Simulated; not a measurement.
# GaH₂+ (triplet): PBE0, B3LYP, CAM-B3LYP over a scan of the distance Ga1–H2, cc-pVTZ, part 2 of 3

Gaussian basis; cc-pVTZ, all electrons in the functionals. The steps go on from the part before.

## 15. B3LYP, 1.768 Å

Input file in.yaml:

```yaml
crystal:
  periodic: [false, false, false]
  atoms:
    - {symbol: Ga, position_ang: [0.000000, 0.000000, -0.040218]}
    - {symbol: H, position_ang: [0.000000, 1.038252, 1.391008]}
    - {symbol: H, position_ang: [0.000000, -1.038252, 1.391008]}
basis:
  gaussian: {orbitals: cc-pVTZ}
total_charge: 1
magnetization: {spin_polarized: true, initial_magnetization: 2}
hamiltonian: {xc: {name: B3LYP}}
```

Launch:

```sh
$ dft run in.yaml --threads 1 --pin off --events-out ev --progress --plain --max-ram 2393MiB
```

What it wrote, shortened:

```text
Functional definition: B3LYP
  name "B3LYP"
  cite "Stephens, Devlin, Chabalowski & Frisch, J. Phys. Chem. 98, 11623 (1994) doi:10.1021/j100096a001"
  cite "Becke, Phys. Rev. A 38, 3098 (1988) doi:10.1103/PhysRevA.38.3098"
  cite "Lee, Yang & Parr, Phys. Rev. B 37, 785 (1988) doi:10.1103/PhysRevB.37.785"
  cite "Vosko, Wilk & Nusair, Can. J. Phys. 58, 1200 (1980) doi:10.1139/p80-159"
[...]
512 factors; their error is unknown
[...]
mean field -52401.25810689 eV, -1925.7107165799 hartree, gradient 3.9e-6 eV, S^2 2.011339; 0 other end points of the search recorded, 0 dependent functions left out
reference -52401.25831059 eV, -1925.7107240656 hartree; 17, 15 occupied and 54, 56 virtual orbitals, 512 factors
Total energy: -52401.25831059 eV, -1925.7107240656 hartree
```

Wall time 1.4 s (1 thread of Intel Xeon Platinum 8259CL at 2.50GHz, shared host).

From the report: ⟨S²⟩ of the determinant 2.011 (pure triplet: 2.00).

## 16. B3LYP, 1.928 Å

Input file in.yaml:

```yaml
crystal:
  periodic: [false, false, false]
  atoms:
    - {symbol: Ga, position_ang: [0.000000, -0.001319, -0.042036]}
    - {symbol: H, position_ang: [0.000000, 1.130793, 1.518575]}
    - {symbol: H, position_ang: [0.000000, -1.039571, 1.389190]}
basis:
  gaussian: {orbitals: cc-pVTZ}
total_charge: 1
magnetization: {spin_polarized: true, initial_magnetization: 2}
hamiltonian: {xc: {name: B3LYP}}
```

The command is unchanged.

What it wrote, shortened:

```text
Functional definition: B3LYP
  name "B3LYP"
  cite "Stephens, Devlin, Chabalowski & Frisch, J. Phys. Chem. 98, 11623 (1994) doi:10.1021/j100096a001"
  cite "Becke, Phys. Rev. A 38, 3098 (1988) doi:10.1103/PhysRevA.38.3098"
  cite "Lee, Yang & Parr, Phys. Rev. B 37, 785 (1988) doi:10.1103/PhysRevB.37.785"
  cite "Vosko, Wilk & Nusair, Can. J. Phys. 58, 1200 (1980) doi:10.1139/p80-159"
[...]
512 factors; their error is unknown
[...]
mean field -52401.24320420 eV, -1925.7101689161 hartree, gradient 4.6e-5 eV, S^2 2.012467; 0 other end points of the search recorded, 0 dependent functions left out
reference -52401.24340853 eV, -1925.7101764250 hartree; 17, 15 occupied and 54, 56 virtual orbitals, 512 factors
Total energy: -52401.24340853 eV, -1925.7101764250 hartree
```

It took 1.4 s on 1 thread of Intel Xeon Platinum 8259CL at 2.50GHz, shared host.

From the report: ⟨S²⟩ of the determinant 2.012 (pure triplet: 2.00).

From 1.768 Å: +1.4 kJ/mol.

## 17. B3LYP, 2.146 Å

Input file in.yaml:

```yaml
crystal:
  periodic: [false, false, false]
  atoms:
    - {symbol: Ga, position_ang: [0.000000, -0.003117, -0.044515]}
    - {symbol: H, position_ang: [0.000000, 1.257003, 1.692555]}
    - {symbol: H, position_ang: [0.000000, -1.041369, 1.386711]}
basis:
  gaussian: {orbitals: cc-pVTZ}
total_charge: 1
magnetization: {spin_polarized: true, initial_magnetization: 2}
hamiltonian: {xc: {name: B3LYP}}
```

Launched as before.

What it wrote, shortened:

```text
Functional definition: B3LYP
  name "B3LYP"
  cite "Stephens, Devlin, Chabalowski & Frisch, J. Phys. Chem. 98, 11623 (1994) doi:10.1021/j100096a001"
  cite "Becke, Phys. Rev. A 38, 3098 (1988) doi:10.1103/PhysRevA.38.3098"
  cite "Lee, Yang & Parr, Phys. Rev. B 37, 785 (1988) doi:10.1103/PhysRevB.37.785"
  cite "Vosko, Wilk & Nusair, Can. J. Phys. 58, 1200 (1980) doi:10.1139/p80-159"
[...]
512 factors; their error is unknown
[...]
mean field -52401.18875468 eV, -1925.7081679330 hartree, gradient 6.7e-5 eV, S^2 2.012615; 0 other end points of the search recorded, 0 dependent functions left out
reference -52401.18896256 eV, -1925.7081755725 hartree; 17, 15 occupied and 54, 56 virtual orbitals, 512 factors
Total energy: -52401.18896256 eV, -1925.7081755725 hartree
```

Run time: 1.4 s. Hardware: 1 thread of Intel Xeon Platinum 8259CL at 2.50GHz, shared host.

From the report: ⟨S²⟩ of the determinant 2.013 (pure triplet: 2.00).

From 1.768 Å: +6.7 kJ/mol.

## 18. B3LYP, 2.436 Å

Input file in.yaml:

```yaml
crystal:
  periodic: [false, false, false]
  atoms:
    - {symbol: Ga, position_ang: [0.000000, -0.005510, -0.047813]}
    - {symbol: H, position_ang: [0.000000, 1.424897, 1.923996]}
    - {symbol: H, position_ang: [0.000000, -1.043762, 1.383413]}
basis:
  gaussian: {orbitals: cc-pVTZ}
total_charge: 1
magnetization: {spin_polarized: true, initial_magnetization: 2}
hamiltonian: {xc: {name: B3LYP}}
```

The command is unchanged.

What it wrote, shortened:

```text
Functional definition: B3LYP
  name "B3LYP"
  cite "Stephens, Devlin, Chabalowski & Frisch, J. Phys. Chem. 98, 11623 (1994) doi:10.1021/j100096a001"
  cite "Becke, Phys. Rev. A 38, 3098 (1988) doi:10.1103/PhysRevA.38.3098"
  cite "Lee, Yang & Parr, Phys. Rev. B 37, 785 (1988) doi:10.1103/PhysRevB.37.785"
  cite "Vosko, Wilk & Nusair, Can. J. Phys. 58, 1200 (1980) doi:10.1139/p80-159"
[...]
512 factors; their error is unknown
[...]
mean field -52401.12235546 eV, -1925.7057278067 hartree, gradient 1.3e-5 eV, S^2 2.011873; 0 other end points of the search recorded, 0 dependent functions left out
reference -52401.12256568 eV, -1925.7057355323 hartree; 17, 15 occupied and 54, 56 virtual orbitals, 512 factors
Total energy: -52401.12256568 eV, -1925.7057355323 hartree
```

Wall time 1.4 s (1 thread of Intel Xeon Platinum 8259CL at 2.50GHz, shared host).

From the report: ⟨S²⟩ of the determinant 2.012 (pure triplet: 2.00).

From 1.768 Å: +13.1 kJ/mol.

## 19. B3LYP, 2.795 Å

Input file in.yaml:

```yaml
crystal:
  periodic: [false, false, false]
  atoms:
    - {symbol: Ga, position_ang: [0.000000, -0.008472, -0.051896]}
    - {symbol: H, position_ang: [0.000000, 1.632738, 2.210505]}
    - {symbol: H, position_ang: [0.000000, -1.046724, 1.379330]}
basis:
  gaussian: {orbitals: cc-pVTZ}
total_charge: 1
magnetization: {spin_polarized: true, initial_magnetization: 2}
hamiltonian: {xc: {name: B3LYP}}
```

Launched as before.

What it wrote, shortened:

```text
Functional definition: B3LYP
  name "B3LYP"
  cite "Stephens, Devlin, Chabalowski & Frisch, J. Phys. Chem. 98, 11623 (1994) doi:10.1021/j100096a001"
  cite "Becke, Phys. Rev. A 38, 3098 (1988) doi:10.1103/PhysRevA.38.3098"
  cite "Lee, Yang & Parr, Phys. Rev. B 37, 785 (1988) doi:10.1103/PhysRevB.37.785"
  cite "Vosko, Wilk & Nusair, Can. J. Phys. 58, 1200 (1980) doi:10.1139/p80-159"
[...]
512 factors; their error is unknown
[...]
mean field -52401.05627366 eV, -1925.7032993454 hartree, gradient 2.0e-5 eV, S^2 2.011309; 0 other end points of the search recorded, 0 dependent functions left out
reference -52401.05649007 eV, -1925.7033072981 hartree; 17, 15 occupied and 54, 56 virtual orbitals, 512 factors
Total energy: -52401.05649007 eV, -1925.7033072981 hartree
```

It took 1.4 s on 1 thread of Intel Xeon Platinum 8259CL at 2.50GHz, shared host.

From the report: ⟨S²⟩ of the determinant 2.011 (pure triplet: 2.00).

From 1.768 Å: +19.5 kJ/mol.

## 20. B3LYP, 3.258 Å

Input file in.yaml:

```yaml
crystal:
  periodic: [false, false, false]
  atoms:
    - {symbol: Ga, position_ang: [0.000000, -0.012291, -0.057162]}
    - {symbol: H, position_ang: [0.000000, 1.900789, 2.580012]}
    - {symbol: H, position_ang: [0.000000, -1.050543, 1.374064]}
basis:
  gaussian: {orbitals: cc-pVTZ}
total_charge: 1
magnetization: {spin_polarized: true, initial_magnetization: 2}
hamiltonian: {xc: {name: B3LYP}}
```

The command is unchanged.

What it wrote, shortened:

```text
Functional definition: B3LYP
  name "B3LYP"
  cite "Stephens, Devlin, Chabalowski & Frisch, J. Phys. Chem. 98, 11623 (1994) doi:10.1021/j100096a001"
  cite "Becke, Phys. Rev. A 38, 3098 (1988) doi:10.1103/PhysRevA.38.3098"
  cite "Lee, Yang & Parr, Phys. Rev. B 37, 785 (1988) doi:10.1103/PhysRevB.37.785"
  cite "Vosko, Wilk & Nusair, Can. J. Phys. 58, 1200 (1980) doi:10.1139/p80-159"
[...]
512 factors; their error is unknown
[...]
mean field -52400.99224770 eV, -1925.7009464348 hartree, gradient 1.6e-5 eV, S^2 2.011153; 0 other end points of the search recorded, 0 dependent functions left out
reference -52400.99247101 eV, -1925.7009546412 hartree; 17, 15 occupied and 54, 56 virtual orbitals, 512 factors
Total energy: -52400.99247101 eV, -1925.7009546412 hartree
```

Run time: 1.5 s. Hardware: 1 thread of Intel Xeon Platinum 8259CL at 2.50GHz, shared host.

From the report: ⟨S²⟩ of the determinant 2.011 (pure triplet: 2.00).

From 1.768 Å: +25.6 kJ/mol.

## 21. B3LYP, 3.940 Å

Input file in.yaml:

```yaml
crystal:
  periodic: [false, false, false]
  atoms:
    - {symbol: Ga, position_ang: [0.000000, -0.017918, -0.064918]}
    - {symbol: H, position_ang: [0.000000, 2.295630, 3.124298]}
    - {symbol: H, position_ang: [0.000000, -1.056170, 1.366308]}
basis:
  gaussian: {orbitals: cc-pVTZ}
total_charge: 1
magnetization: {spin_polarized: true, initial_magnetization: 2}
hamiltonian: {xc: {name: B3LYP}}
```

Same command.

What it wrote, shortened:

```text
Functional definition: B3LYP
  name "B3LYP"
  cite "Stephens, Devlin, Chabalowski & Frisch, J. Phys. Chem. 98, 11623 (1994) doi:10.1021/j100096a001"
  cite "Becke, Phys. Rev. A 38, 3098 (1988) doi:10.1103/PhysRevA.38.3098"
  cite "Lee, Yang & Parr, Phys. Rev. B 37, 785 (1988) doi:10.1103/PhysRevB.37.785"
  cite "Vosko, Wilk & Nusair, Can. J. Phys. 58, 1200 (1980) doi:10.1139/p80-159"
[...]
512 factors; their error is unknown
[...]
mean field -52400.94075022 eV, -1925.6990539372 hartree, gradient 5.2e-5 eV, S^2 2.011138; 0 other end points of the search recorded, 0 dependent functions left out
reference -52400.94098865 eV, -1925.6990626994 hartree; 17, 15 occupied and 54, 56 virtual orbitals, 512 factors
Total energy: -52400.94098865 eV, -1925.6990626994 hartree
```

It took 1.5 s on 1 thread of Intel Xeon Platinum 8259CL at 2.50GHz, shared host.

From the report: ⟨S²⟩ of the determinant 2.011 (pure triplet: 2.00).

From 1.768 Å: +30.6 kJ/mol.

## 22. B3LYP, 4.832 Å

Input file in.yaml:

```yaml
crystal:
  periodic: [false, false, false]
  atoms:
    - {symbol: Ga, position_ang: [0.000000, -0.025277, -0.075062]}
    - {symbol: H, position_ang: [0.000000, 2.812048, 3.836179]}
    - {symbol: H, position_ang: [0.000000, -1.063529, 1.356164]}
basis:
  gaussian: {orbitals: cc-pVTZ}
total_charge: 1
magnetization: {spin_polarized: true, initial_magnetization: 2}
hamiltonian: {xc: {name: B3LYP}}
```

The command is unchanged.

What it wrote, shortened:

```text
Functional definition: B3LYP
  name "B3LYP"
  cite "Stephens, Devlin, Chabalowski & Frisch, J. Phys. Chem. 98, 11623 (1994) doi:10.1021/j100096a001"
  cite "Becke, Phys. Rev. A 38, 3098 (1988) doi:10.1103/PhysRevA.38.3098"
  cite "Lee, Yang & Parr, Phys. Rev. B 37, 785 (1988) doi:10.1103/PhysRevB.37.785"
  cite "Vosko, Wilk & Nusair, Can. J. Phys. 58, 1200 (1980) doi:10.1139/p80-159"
[...]
512 factors; their error is unknown
[...]
mean field -52400.91789805 eV, -1925.6982141354 hartree, gradient 5.7e-5 eV, S^2 2.011121; 0 other end points of the search recorded, 0 dependent functions left out
reference -52400.91814411 eV, -1925.6982231781 hartree; 17, 15 occupied and 54, 56 virtual orbitals, 512 factors
Total energy: -52400.91814411 eV, -1925.6982231781 hartree
```

Run time: 1.4 s. Hardware: 1 thread of Intel Xeon Platinum 8259CL at 2.50GHz, shared host.

From the report: ⟨S²⟩ of the determinant 2.011 (pure triplet: 2.00).

From 1.768 Å: +32.8 kJ/mol.

## 23. B3LYP, 6.114 Å

Input file in.yaml:

```yaml
crystal:
  periodic: [false, false, false]
  atoms:
    - {symbol: Ga, position_ang: [0.000000, -0.035854, -0.089642]}
    - {symbol: H, position_ang: [0.000000, 3.554255, 4.859308]}
    - {symbol: H, position_ang: [0.000000, -1.074106, 1.341584]}
basis:
  gaussian: {orbitals: cc-pVTZ}
total_charge: 1
magnetization: {spin_polarized: true, initial_magnetization: 2}
hamiltonian: {xc: {name: B3LYP}}
```

The command is unchanged.

What it wrote, shortened:

```text
Functional definition: B3LYP
  name "B3LYP"
  cite "Stephens, Devlin, Chabalowski & Frisch, J. Phys. Chem. 98, 11623 (1994) doi:10.1021/j100096a001"
  cite "Becke, Phys. Rev. A 38, 3098 (1988) doi:10.1103/PhysRevA.38.3098"
  cite "Lee, Yang & Parr, Phys. Rev. B 37, 785 (1988) doi:10.1103/PhysRevB.37.785"
  cite "Vosko, Wilk & Nusair, Can. J. Phys. 58, 1200 (1980) doi:10.1139/p80-159"
[...]
512 factors; their error is unknown
[...]
mean field -52400.91102225 eV, -1925.6979614547 hartree, gradient 7.1e-5 eV, S^2 2.011107; 0 other end points of the search recorded, 0 dependent functions left out
reference -52400.91128618 eV, -1925.6979711537 hartree; 17, 15 occupied and 54, 56 virtual orbitals, 512 factors
Total energy: -52400.91128618 eV, -1925.6979711537 hartree
```

It took 1.3 s on 1 thread of Intel Xeon Platinum 8259CL at 2.50GHz, shared host.

From the report: ⟨S²⟩ of the determinant 2.011 (pure triplet: 2.00).

From 1.768 Å: +33.5 kJ/mol.

## 24. CAM-B3LYP, 1.380 Å

Input file in.yaml:

```yaml
crystal:
  periodic: [false, false, false]
  atoms:
    - {symbol: Ga, position_ang: [0.000000, 0.003202, -0.035803]}
    - {symbol: H, position_ang: [0.000000, 0.813531, 1.081232]}
    - {symbol: H, position_ang: [0.000000, -1.035050, 1.395423]}
basis:
  gaussian: {orbitals: cc-pVTZ}
total_charge: 1
magnetization: {spin_polarized: true, initial_magnetization: 2}
hamiltonian: {xc: {name: CAM-B3LYP}}
```

The command is unchanged.

What it wrote, shortened:

```text
Functional definition: CAM-B3LYP
  name "CAM-B3LYP"
  cite "Yanai, Tew & Handy, Chem. Phys. Lett. 393, 51 (2004) doi:10.1016/j.cplett.2004.06.011"
  cite "Iikura, Tsuneda, Yanai & Hirao, J. Chem. Phys. 115, 3540 (2001) doi:10.1063/1.1383587"
  cite "Becke, Phys. Rev. A 38, 3098 (1988) doi:10.1103/PhysRevA.38.3098"
  cite "Lee, Yang & Parr, Phys. Rev. B 37, 785 (1988) doi:10.1103/PhysRevB.37.785"
[...]
  # Exact exchange under (alpha + beta erf(omega r))/r, Becke's under what is left of 1/r.
[...]
512 factors; their error is unknown
128 factors; integrals over basis functions are off by at most 3.0e-5 eV
[...]
mean field -52402.21601577 eV, -1925.7459190816 hartree, gradient 2.4e-5 eV, S^2 2.008569; 0 other end points of the search recorded, 0 dependent functions left out
reference -52402.21611076 eV, -1925.7459225727 hartree; 17, 15 occupied and 54, 56 virtual orbitals, 512 factors
Total energy: -52402.21611076 eV, -1925.7459225727 hartree
```

Wall time 1.7 s (1 thread of Intel Xeon Platinum 8259CL at 2.50GHz, shared host).

From the report: ⟨S²⟩ of the determinant 2.009 (pure triplet: 2.00).

## 25. CAM-B3LYP, 1.630 Å

Input file in.yaml:

```yaml
crystal:
  periodic: [false, false, false]
  atoms:
    - {symbol: Ga, position_ang: [0.000000, 0.001140, -0.038647]}
    - {symbol: H, position_ang: [0.000000, 0.958267, 1.280750]}
    - {symbol: H, position_ang: [0.000000, -1.037112, 1.392579]}
basis:
  gaussian: {orbitals: cc-pVTZ}
total_charge: 1
magnetization: {spin_polarized: true, initial_magnetization: 2}
hamiltonian: {xc: {name: CAM-B3LYP}}
```

Same command.

What it wrote, shortened:

```text
Functional definition: CAM-B3LYP
  name "CAM-B3LYP"
  cite "Yanai, Tew & Handy, Chem. Phys. Lett. 393, 51 (2004) doi:10.1016/j.cplett.2004.06.011"
  cite "Iikura, Tsuneda, Yanai & Hirao, J. Chem. Phys. 115, 3540 (2001) doi:10.1063/1.1383587"
  cite "Becke, Phys. Rev. A 38, 3098 (1988) doi:10.1103/PhysRevA.38.3098"
  cite "Lee, Yang & Parr, Phys. Rev. B 37, 785 (1988) doi:10.1103/PhysRevB.37.785"
[...]
  # Exact exchange under (alpha + beta erf(omega r))/r, Becke's under what is left of 1/r.
[...]
512 factors; their error is unknown
128 factors; integrals over basis functions are off by at most 3.0e-5 eV
[...]
mean field -52402.81009348 eV, -1925.7677510350 hartree, gradient 3.5e-5 eV, S^2 2.013161; 0 other end points of the search recorded, 0 dependent functions left out
reference -52402.81018959 eV, -1925.7677545670 hartree; 17, 15 occupied and 54, 56 virtual orbitals, 512 factors
Total energy: -52402.81018959 eV, -1925.7677545670 hartree
```

Run time: 2 s. Hardware: 1 thread of Intel Xeon Platinum 8259CL at 2.50GHz, shared host.

From the report: ⟨S²⟩ of the determinant 2.013 (pure triplet: 2.00).

## 26. CAM-B3LYP, 1.768 Å

Input file in.yaml:

```yaml
crystal:
  periodic: [false, false, false]
  atoms:
    - {symbol: Ga, position_ang: [0.000000, 0.000000, -0.040218]}
    - {symbol: H, position_ang: [0.000000, 1.038252, 1.391008]}
    - {symbol: H, position_ang: [0.000000, -1.038252, 1.391008]}
basis:
  gaussian: {orbitals: cc-pVTZ}
total_charge: 1
magnetization: {spin_polarized: true, initial_magnetization: 2}
hamiltonian: {xc: {name: CAM-B3LYP}}
```

The command is unchanged.

What it wrote, shortened:

```text
Functional definition: CAM-B3LYP
  name "CAM-B3LYP"
  cite "Yanai, Tew & Handy, Chem. Phys. Lett. 393, 51 (2004) doi:10.1016/j.cplett.2004.06.011"
  cite "Iikura, Tsuneda, Yanai & Hirao, J. Chem. Phys. 115, 3540 (2001) doi:10.1063/1.1383587"
  cite "Becke, Phys. Rev. A 38, 3098 (1988) doi:10.1103/PhysRevA.38.3098"
  cite "Lee, Yang & Parr, Phys. Rev. B 37, 785 (1988) doi:10.1103/PhysRevB.37.785"
[...]
  # Exact exchange under (alpha + beta erf(omega r))/r, Becke's under what is left of 1/r.
[...]
512 factors; their error is unknown
128 factors; integrals over basis functions are off by at most 3.8e-5 eV
[...]
mean field -52402.85430584 eV, -1925.7693758090 hartree, gradient 1.0e-5 eV, S^2 2.015635; 0 other end points of the search recorded, 0 dependent functions left out
reference -52402.85440318 eV, -1925.7693793865 hartree; 17, 15 occupied and 54, 56 virtual orbitals, 512 factors
Total energy: -52402.85440318 eV, -1925.7693793865 hartree
```

Run time: 1.7 s. Hardware: 1 thread of Intel Xeon Platinum 8259CL at 2.50GHz, shared host.

From the report: ⟨S²⟩ of the determinant 2.016 (pure triplet: 2.00).

## 27. CAM-B3LYP, 1.928 Å

Input file in.yaml:

```yaml
crystal:
  periodic: [false, false, false]
  atoms:
    - {symbol: Ga, position_ang: [0.000000, -0.001319, -0.042036]}
    - {symbol: H, position_ang: [0.000000, 1.130793, 1.518575]}
    - {symbol: H, position_ang: [0.000000, -1.039571, 1.389190]}
basis:
  gaussian: {orbitals: cc-pVTZ}
total_charge: 1
magnetization: {spin_polarized: true, initial_magnetization: 2}
hamiltonian: {xc: {name: CAM-B3LYP}}
```

The command is unchanged.

What it wrote, shortened:

```text
Functional definition: CAM-B3LYP
  name "CAM-B3LYP"
  cite "Yanai, Tew & Handy, Chem. Phys. Lett. 393, 51 (2004) doi:10.1016/j.cplett.2004.06.011"
  cite "Iikura, Tsuneda, Yanai & Hirao, J. Chem. Phys. 115, 3540 (2001) doi:10.1063/1.1383587"
  cite "Becke, Phys. Rev. A 38, 3098 (1988) doi:10.1103/PhysRevA.38.3098"
  cite "Lee, Yang & Parr, Phys. Rev. B 37, 785 (1988) doi:10.1103/PhysRevB.37.785"
[...]
  # Exact exchange under (alpha + beta erf(omega r))/r, Becke's under what is left of 1/r.
[...]
512 factors; their error is unknown
128 factors; integrals over basis functions are off by at most 3.1e-5 eV
[...]
mean field -52402.82808617 eV, -1925.7684122541 hartree, gradient 1.4e-5 eV, S^2 2.017371; 0 other end points of the search recorded, 0 dependent functions left out
reference -52402.82818380 eV, -1925.7684158420 hartree; 17, 15 occupied and 54, 56 virtual orbitals, 512 factors
Total energy: -52402.82818380 eV, -1925.7684158420 hartree
```

Run time: 1.6 s. Hardware: 1 thread of Intel Xeon Platinum 8259CL at 2.50GHz, shared host.

From the report: ⟨S²⟩ of the determinant 2.017 (pure triplet: 2.00).

From 1.768 Å: +2.5 kJ/mol.

## 28. CAM-B3LYP, 2.146 Å

Input file in.yaml:

```yaml
crystal:
  periodic: [false, false, false]
  atoms:
    - {symbol: Ga, position_ang: [0.000000, -0.003117, -0.044515]}
    - {symbol: H, position_ang: [0.000000, 1.257003, 1.692555]}
    - {symbol: H, position_ang: [0.000000, -1.041369, 1.386711]}
basis:
  gaussian: {orbitals: cc-pVTZ}
total_charge: 1
magnetization: {spin_polarized: true, initial_magnetization: 2}
hamiltonian: {xc: {name: CAM-B3LYP}}
```

Same command.

What it wrote, shortened:

```text
Functional definition: CAM-B3LYP
  name "CAM-B3LYP"
  cite "Yanai, Tew & Handy, Chem. Phys. Lett. 393, 51 (2004) doi:10.1016/j.cplett.2004.06.011"
  cite "Iikura, Tsuneda, Yanai & Hirao, J. Chem. Phys. 115, 3540 (2001) doi:10.1063/1.1383587"
  cite "Becke, Phys. Rev. A 38, 3098 (1988) doi:10.1103/PhysRevA.38.3098"
  cite "Lee, Yang & Parr, Phys. Rev. B 37, 785 (1988) doi:10.1103/PhysRevB.37.785"
[...]
  # Exact exchange under (alpha + beta erf(omega r))/r, Becke's under what is left of 1/r.
[...]
512 factors; their error is unknown
128 factors; integrals over basis functions are off by at most 3.2e-5 eV
[...]
mean field -52402.76400867 eV, -1925.7660574495 hartree, gradient 1.7e-5 eV, S^2 2.017689; 0 other end points of the search recorded, 0 dependent functions left out
reference -52402.76410798 eV, -1925.7660610991 hartree; 17, 15 occupied and 54, 56 virtual orbitals, 512 factors
Total energy: -52402.76410798 eV, -1925.7660610991 hartree
```

It took 1.8 s on 1 thread of Intel Xeon Platinum 8259CL at 2.50GHz, shared host.

From the report: ⟨S²⟩ of the determinant 2.018 (pure triplet: 2.00).

From 1.768 Å: +8.7 kJ/mol.

## 29. CAM-B3LYP, 2.436 Å

Input file in.yaml:

```yaml
crystal:
  periodic: [false, false, false]
  atoms:
    - {symbol: Ga, position_ang: [0.000000, -0.005510, -0.047813]}
    - {symbol: H, position_ang: [0.000000, 1.424897, 1.923996]}
    - {symbol: H, position_ang: [0.000000, -1.043762, 1.383413]}
basis:
  gaussian: {orbitals: cc-pVTZ}
total_charge: 1
magnetization: {spin_polarized: true, initial_magnetization: 2}
hamiltonian: {xc: {name: CAM-B3LYP}}
```

Launched as before.

What it wrote, shortened:

```text
Functional definition: CAM-B3LYP
  name "CAM-B3LYP"
  cite "Yanai, Tew & Handy, Chem. Phys. Lett. 393, 51 (2004) doi:10.1016/j.cplett.2004.06.011"
  cite "Iikura, Tsuneda, Yanai & Hirao, J. Chem. Phys. 115, 3540 (2001) doi:10.1063/1.1383587"
  cite "Becke, Phys. Rev. A 38, 3098 (1988) doi:10.1103/PhysRevA.38.3098"
  cite "Lee, Yang & Parr, Phys. Rev. B 37, 785 (1988) doi:10.1103/PhysRevB.37.785"
[...]
  # Exact exchange under (alpha + beta erf(omega r))/r, Becke's under what is left of 1/r.
[...]
512 factors; their error is unknown
128 factors; integrals over basis functions are off by at most 3.3e-5 eV
[...]
mean field -52402.68972891 eV, -1925.7633277187 hartree, gradient 6.1e-5 eV, S^2 2.016812; 0 other end points of the search recorded, 0 dependent functions left out
reference -52402.68982911 eV, -1925.7633314008 hartree; 17, 15 occupied and 54, 56 virtual orbitals, 512 factors
Total energy: -52402.68982911 eV, -1925.7633314008 hartree
```

Run time: 1.7 s. Hardware: 1 thread of Intel Xeon Platinum 8259CL at 2.50GHz, shared host.

From the report: ⟨S²⟩ of the determinant 2.017 (pure triplet: 2.00).

From 1.768 Å: +15.9 kJ/mol.

[end of part 2 of 3]
